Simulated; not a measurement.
# GeO (singlet): trial inputs and their diagnosis at distance Ge1–O2 = 2.584 Å

2 inputs are run for GeO (singlet) as typed; the log has to tell whether the result can be used and what must change.

Method: the settings change from run to run; program: unnamed code, Gaussian basis.

### 1 What is computed

The geometry derives from a PBE0/def2-TZVP stationary point (not a proven minimum). One bond is set to the value named and the two fragments are kept rigid. No spin-orbit coupling is included. The filled d shell of Ge counts as core when cores are frozen.

2 atoms, charge 0, spin multiplicity 1.

Atoms are counted from 1 here; the program's logs count them from 0.

No contacts short enough for the rule that draws bonds.

### 2 Attempt 1

Contents of in.yaml:

```yaml
crystal:
  periodic: [false, false, false]
  atoms:
    - {symbol: Ge, position_ang: [0.000000, 0.000000, 0.000000]}
    - {symbol: O, position_ang: [0.000000, 0.000000, 2.584000]}
basis:
  gaussian: {orbitals: STO-3G}
magnetization: {spin_polarized: false}
correlation: {method: mp2, frozen_orbitals: {Ge: 20}}
scf: {lower_state_search: off}
output: {forces: true}
```

Launch:

```bash
$ dft run in.yaml --threads 1 --pin off --events-out ev --progress --plain --max-ram 2393MiB
```

Log:

```text
Functional definition: HF
  name "HF"
  cite "Fock, Z. Phys. 61, 126 (1930) doi:10.1007/BF01340294"
  parent pbe
  exchange = exact_x
  correlation = 0
these checks for a lower state are left out or cut short: starts, cluster_reference, orbital_swaps, neighbouring_geometries, increment
Error: "frozen_orbitals" has no count for O
```

Wall time 0.03 s (1 thread of Intel Xeon 6975P-C, shared host).

**Diagnosis.** The run was refused. The frozen-orbital counts are incomplete or too large. Cure: leave frozen_orbitals out, or give each element a count that its core has.

### 3 Attempt 2

Contents of in.yaml:

```yaml
crystal:
  periodic: [false, false, false]
  atoms:
    - {symbol: Ge, position_ang: [0.000000, 0.000000, 2.634000]}
    - {symbol: O, position_ang: [0.000000, 0.000000, 2.584000]}
basis:
  gaussian: {orbitals: cc-pVDZ}
magnetization: {spin_polarized: false}
hamiltonian: {pseudopotentials: {relativity: scalar}}
correlation: {method: bccd_t, electrons: all}
scf: {lower_state_search: off}
```

Same command.

Log, shortened:

```text
Functional definition: HF
  name "HF"
  cite "Fock, Z. Phys. 61, 126 (1930) doi:10.1007/BF01340294"
  parent pbe
[...]
455 factors; integrals over basis functions are off by at most 1.6e-5 eV
[...]
a density is far from that of the atoms, so the factors are made again for it
538 factors; integrals over basis functions are off by at most 2.7e-6 eV
[...]
mean field -8552.79339642 eV, -314.3093600269 hartree, gradient 2.8e-6 eV, S^2 0.000000; 1 other end points of the search recorded, 0 dependent functions left out
reference -8552.79339642 eV, -314.3093600269 hartree; 20, 20 occupied and 21, 21 virtual orbitals, 538 factors
second order -5.81522773 eV of doubles, -0.00000000 eV of singles
cycle   1  -6.13796098 eV  change   -3.2e-1 eV  update   7.6e-2
[...]
cycle  19  -6.43226819 eV  change    6.5e-6 eV  update   1.5e-5
perturbative correction -0.20350783 eV, -0.0074787749 hartree
Total energy: -8559.42917245 eV, -314.5532202979 hartree
Relativity: scalar
Checks for a lower state left out: stability, starts, cluster_reference, orbital_swaps, neighbouring_geometries, increment
```

Wall time 1.6 s (1 thread of Intel Xeon 6975P-C, shared host).

Diagnosis: The run converged, which proves nothing about the input. One atom lies on top of another. The shortest distance is 0.05 Å, against 2.58 Å in the geometry of step 1. Its energy belongs to another geometry. Fix: restore its position.

### 4 How the runs ended

```
attempt                   level      ended                                                  cause    time
      1       MP2 on RHF/STO-3G    refused  the frozen-orbital counts are incomplete or too large  0.03 s
      2  BCCD(T) on RHF/cc-pVDZ  converged                        one atom lies on top of another   1.6 s
```

1 refused, 1 converged. The input that converges on a wrong geometry or spin is the dangerous one: no error points at it, so geometry and ⟨S²⟩ have to be checked.
